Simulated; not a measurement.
# SrCl2: energies, forces and stress near the listed structure

A set of self-consistent runs on SrCl2 under moves of single atoms, further strains and shifts, to map its energy surface near the listed cell.

Computed with an electronic-structure code (DFT PBE, scalar-relativistic, plane waves, PAW, unless a step's input says otherwise).

1 further run of the same task is left out (set aside as unsound or not needed).

### 1 Starting point

The structure is cubic, space group Fm-3m (No. 225). The conventional cell has a = 6.971 Å, b = 6.971 Å, c = 6.971 Å, α = 90.00°, β = 90.00°, γ = 90.00°. Sr (site symmetry m-3m) is surrounded by 8 Cl at 3.02 Å. Cl (site symmetry -43m) has 4 Sr at 3.02 Å as nearest neighbours.

As a file:

```cif
data_structure
_symmetry_space_group_name_H-M 'Fm-3m'
_symmetry_Int_Tables_number 225
_cell_length_a 6.9710
_cell_length_b 6.9710
_cell_length_c 6.9710
_cell_angle_alpha 90.000
_cell_angle_beta 90.000
_cell_angle_gamma 90.000
_cell_volume 338.75
loop_
_atom_site_label
_atom_site_type_symbol
_atom_site_symmetry_multiplicity
_atom_site_Wyckoff_symbol
_atom_site_fract_x
_atom_site_fract_y
_atom_site_fract_z
_atom_site_occupancy
Sr1 Sr 4 a 0.00000 0.00000 0.00000 1
Cl1 Cl 8 c 0.25000 0.75000 0.75000 1
```

The structure comes from the Crystallography Open Database.

### 2 A distortion that keeps the symmetry

The change: strain xx, yy, zz, yz, xz, xy = +3.7, +3.7, +3.7, +0.0, +0.0, +0.0 %.

input.yaml

```yaml
crystal:
  lattice:
    - [0.0, 3.61439379, 3.61439379]
    - [3.61439379, 0.0, 3.61439379]
    - [3.61439379, 3.61439379, 0.0]
  atoms:
    - { symbol: Sr, position: [0.0, 0.0, 0.0] }
    - { symbol: Cl, position: [0.25, 0.25, 0.25] }
    - { symbol: Cl, position: [0.75, 0.75, 0.75] }
basis:
  ecutwfc: 420
kpoints:
  mp_grid: { grid: [6, 6, 6] }
hamiltonian:
  xc: pbe
scf:
  occupations: { method: gaussian, width: 0.02 }
output:
  forces: true
  stress: true
  eigenvalues: true
  populations: true
```

Started as:

```sh
$ dft run input.yaml --threads 1 --pin off --max-ram 1331MiB --backend cpu --events-out ev --progress --plain --runs-dir out
```

What it wrote, shortened:

```text
Warning: RAYON_NUM_THREADS=1 ignored (pool sized by the plan → 1); use --threads N
[...]
Pseudopotentials: kind: paw
Pseudopotential: Sr, paw, valence charge 10, recommended cutoff 420 eV (normal), Sr.paw
Pseudopotential: Cl, paw, valence charge 7, recommended cutoff 420 eV (normal), Cl.paw
Functional definition: PBE
[...]
Crystal: 3 atoms, lattice volume = 94.436 Å³
Basis set: ecut = 420 eV, 1837 PW (Γ), exchange–correlation on 72×72×72 points (8 copies of the dense FFT grid, shifted against one another)
Bands: 16, of which v1, the nominal top of the filled ones, is band 12 counted from 1 (11 counted from 0)
Symmetry: 48 space group operations
Space group: Fm-3m (ITA 225), of the structure as read, at distance tolerance 4.6e-5 Å
k-points: 16 of 216
[...]
SCF iter   1: F=—  HF=-5710.677659 eV  |F-HF|=—  |Δ(HF+E_count)|=         —  Δρ=3.99e-4  dr2=1.34e-4  ethr=1.77e-3  ⟨swp⟩=9.6  Hψ=1839  notcnv=0
[...]
SCF iter   7: F=-5710.678595 eV  HF=-5710.678595 eV  |F-HF|=2.07e-9  |Δ(HF+E_count)|=   3.59e-8  Δρ=1.97e-6  dr2=3.33e-9  ethr=4.17e-10  ⟨swp⟩=5.5  Hψ=1052  notcnv=0
[...]
SCF converged after 7 iterations
Free energy (F): -5710.678595 eV
[...]
E sigma→0 (E₀):  -5710.678595 eV
Fermi energy:    4.619440 eV
[...]
--- Forces (eV/Å), atoms counted from 1 ---
  atom   1  Sr    -0.00000000     0.00000000     0.00000000
  atom   2  Cl     0.00000000     0.00000000     0.00000000
  atom   3  Cl     0.00000000     0.00000000    -0.00000000
[...]
--- Stress (GPa, compression-positive) ---
       -2.221885      -0.000000      -0.000000
        0.000000      -2.221885      -0.000000
       -0.000000      -0.000000      -2.221885
  P = ⅓ Tr σ = -2.2219 GPa (-22.219 kbar)
--- Band table (eV; the first three rows and the last of 16) ---
  k-point 0: bands = ["-31.0490", "-13.0026", "-13.0026", "-13.0026", "-10.8465", "-10.1944", "0.3727", "0.3727", "0.3727", "1.8557", "1.8557", "1.8557", "7.0885", "8.2491", "8.2491", "10.8525"]
[...]
--- Löwdin populations: 3 sites ---
  site symbol       q [e]
     0     Sr      8.3439
     1     Cl      7.7378
     2     Cl      7.7378
  spilling = 0.007525 (of n_electrons = 24.000000)
```

Wall time 5.4 s (1 thread of an x86-64 CPU, shared host); peak memory 0.34 GiB.

Site by site:

```csv
atom,Löwdin electrons
Sr1,8.34
Cl2,7.74
Cl3,7.74
```

The Löwdin counts miss 0.18 of the 24 electrons, which the atomic orbitals do not span, so they are no charges.

### 3 One atom moved

What differs from the listed cell: atom 3 (Cl) moved by 0.15 Å.

input.yaml

```yaml
crystal:
  lattice:
    - [0.0, 3.4855, 3.4855]
    - [3.4855, 0.0, 3.4855]
    - [3.4855, 3.4855, 0.0]
  atoms:
    - { symbol: Sr, position: [0.0, 0.0, 0.0] }
    - { symbol: Cl, position: [0.25, 0.25, 0.25] }
    - { symbol: Cl, position: [0.7715177163, 0.7715177163, 0.7284822837] }
basis:
  ecutwfc: 420
kpoints:
  mp_grid: { grid: [6, 6, 6] }
hamiltonian:
  xc: pbe
scf:
  occupations: { method: gaussian, width: 0.02 }
output:
  forces: true
  stress: true
  eigenvalues: true
```

Started as:

```sh
$ dft run input.yaml --threads 1 --pin off --max-ram 1331MiB --backend cpu --events-out ev --progress --plain --runs-dir out
```

What it wrote, shortened:

```text
Warning: RAYON_NUM_THREADS=1 ignored (pool sized by the plan → 1); use --threads N
[...]
[... 4 set-up lines as earlier in the session ...]
[...]
Crystal: 3 atoms, lattice volume = 84.689 Å³
Basis set: ecut = 420 eV, 1639 PW (Γ), exchange–correlation on 72×72×72 points (8 copies of the dense FFT grid, shifted against one another)
Bands: 16, of which v1, the nominal top of the filled ones, is band 12 counted from 1 (11 counted from 0)
Symmetry: 4 space group operations
Space group: Imm2 (ITA 44), of the structure as read, at distance tolerance 4.4e-5 Å
k-points: 46 of 216 (time reversal used)
[...]
SCF iter   1: F=—  HF=-5710.690694 eV  |F-HF|=—  |Δ(HF+E_count)|=         —  Δρ=3.54e-4  dr2=5.22e-5  ethr=1.77e-3  ⟨swp⟩=9.9  Hψ=5505  notcnv=0
[...]
SCF iter   6: F=-5710.692009 eV  HF=-5710.692009 eV  |F-HF|=1.47e-9  |Δ(HF+E_count)|=   2.57e-8  Δρ=1.90e-6  dr2=2.58e-9  ethr=7.43e-11  ⟨swp⟩=2.1  Hψ=2511  notcnv=0
[...]
SCF converged after 6 iterations
Free energy (F): -5710.692009 eV
[...]
E sigma→0 (E₀):  -5710.692009 eV
Fermi energy:    5.802204 eV
[...]
--- Forces (eV/Å), atoms counted from 1 ---
  atom   1  Sr     0.00000000     0.00000000     0.20202734
  atom   2  Cl    -0.00000000     0.00000000     0.22090070
  atom   3  Cl     0.00000000     0.00000000    -0.42294348
[...]
--- Stress (GPa, compression-positive) ---
        1.209958       0.711727      -0.000000
        0.711727       1.209958       0.000000
       -0.000000       0.000000       1.387426
  P = ⅓ Tr σ = 1.2691 GPa (12.691 kbar)
--- Band table (eV; the first three rows and the last of 46) ---
  k-point 0: bands = ["-29.6854", "-11.6884", "-11.6855", "-11.6845", "-10.1880", "-9.3249", "0.9534", "0.9750", "1.0572", "2.7685", "2.7825", "2.8122", "8.4615", "9.2178", "9.2546", "12.0114"]
[...]
```

Run time: 13 s. Hardware: 1 thread of an x86-64 CPU, shared host; peak memory 0.39 GiB.

### 4 A run with other settings

Edit input.yaml of step 3 so:

```diff
@@ -10,3 +10,3 @@
 basis:
-  ecutwfc: 420
+  ecutwfc: "50 eV"
 kpoints:
@@ -17,5 +17,6 @@
   occupations: { method: gaussian, width: 0.02 }
+  max_iter: 60
 output:
   forces: true
+  eigenvalues: true
   stress: true
-  eigenvalues: true
```

Started as:

```sh
$ dft run input.yaml --threads 1 --pin off --max-ram 1331MiB --backend cpu --events-out ev --progress --plain --runs-dir out
```

What it wrote, shortened:

```text
Warning: basis.ecutwfc = 50 eV is below the records' recommended 420 eV, and the density's cutoff is lower with it unless basis.ecutrho_ratio is high enough to keep the records' density cutoff: compare with a run at a higher cutoff
Warning: RAYON_NUM_THREADS=1 ignored (pool sized by the plan → 1); use --threads N
[...]
[... 4 set-up lines as earlier in the session ...]
[...]
Crystal: 3 atoms, lattice volume = 84.689 Å³
Basis set: ecut = 50 eV, 65 PW (Γ), exchange–correlation on 24×24×24 points (8 copies of the dense FFT grid, shifted against one another)
Bands: 16, of which v1, the nominal top of the filled ones, is band 12 counted from 1 (11 counted from 0)
[... 2 set-up lines as earlier in the session ...]
k-points: 46 of 216 (time reversal used)
[...]
SCF iter   1: F=—  HF=-5598.244950 eV  |F-HF|=—  |Δ(HF+E_count)|=         —  Δρ=2.67e-1  dr2=6.67e1  ethr=1.77e-3  ⟨swp⟩=6.0  Hψ=3709  notcnv=0
[...]
SCF iter  10: F=-5561.782885 eV  HF=-5561.782885 eV  |F-HF|=5.73e-9  |Δ(HF+E_count)|=   5.67e-8  Δρ=2.80e-6  dr2=1.04e-8  ethr=4.17e-10  ⟨swp⟩=5.8  Hψ=3324  notcnv=0
[...]
SCF converged after 10 iterations
Free energy (F): -5561.782885 eV
[...]
E sigma→0 (E₀):  -5561.782885 eV
Fermi energy:    7.620869 eV
[...]
--- Forces (eV/Å), atoms counted from 1 ---
  atom   1  Sr    -0.00000000    -0.00000000    -0.74597379
  atom   2  Cl    -0.00000000     0.00000000     0.17610344
  atom   3  Cl     0.00000000    -0.00000000     0.55267735
[...]
--- Stress (GPa, compression-positive) ---
       -6.520141      -2.857246      -0.000000
       -2.857246      -6.520141       0.000000
        0.000000       0.000000      -6.498370
  P = ⅓ Tr σ = -6.5129 GPa (-65.129 kbar)
--- Band table (eV; the first three rows and the last of 46) ---
  k-point 0: bands = ["-41.9480", "-13.5969", "-12.9665", "-9.9515", "-9.9439", "-9.9329", "3.0258", "3.0928", "3.1806", "5.0053", "5.1127", "5.1394", "8.5236", "11.7671", "11.7822", "15.0573"]
[...]
```

Run time: 3.4 s. Hardware: 1 thread of an x86-64 CPU, shared host; peak memory 0.26 GiB.

### 5 Can this result be trusted?

This run ends as converged, with warnings (cutoff below recommended). Its log warns: «basis.ecutwfc = 50 eV is below the records' recommended 420 eV ...»

In the input, basis.ecutwfc is 50 eV. With so few plane waves the basis is incomplete by a wide margin. The potentials' recommended cutoff is 420 eV.

To undo it: set basis.ecutwfc to 420.

```csv
run,ending,energy change,pressure (GPa),gap (eV),force (eV/Å),cycles,time
step 3,converged,0,1.3,5.32,0.42,6,13 s
altered,converged,+49.64 eV/atom,-6.5,1.81,0.75,10,3.4 s
```

Changing the cutoff moves the energy by +49.64 eV/atom, and the pressure goes from 1.3 to -6.5 GPa, the gap on the mesh goes from 5.32 to 1.81 eV and the largest force goes from 0.42 to 0.75 eV/Å. The lower cutoff gives the higher energy: the smaller basis describes the state less well. The log warns that the cutoff is under what these potentials recommend, so the shift is basis error. Cost: 10 SCF cycles against 6, 3.4 s against 13 s.

(Continued in part 2 of 2.)
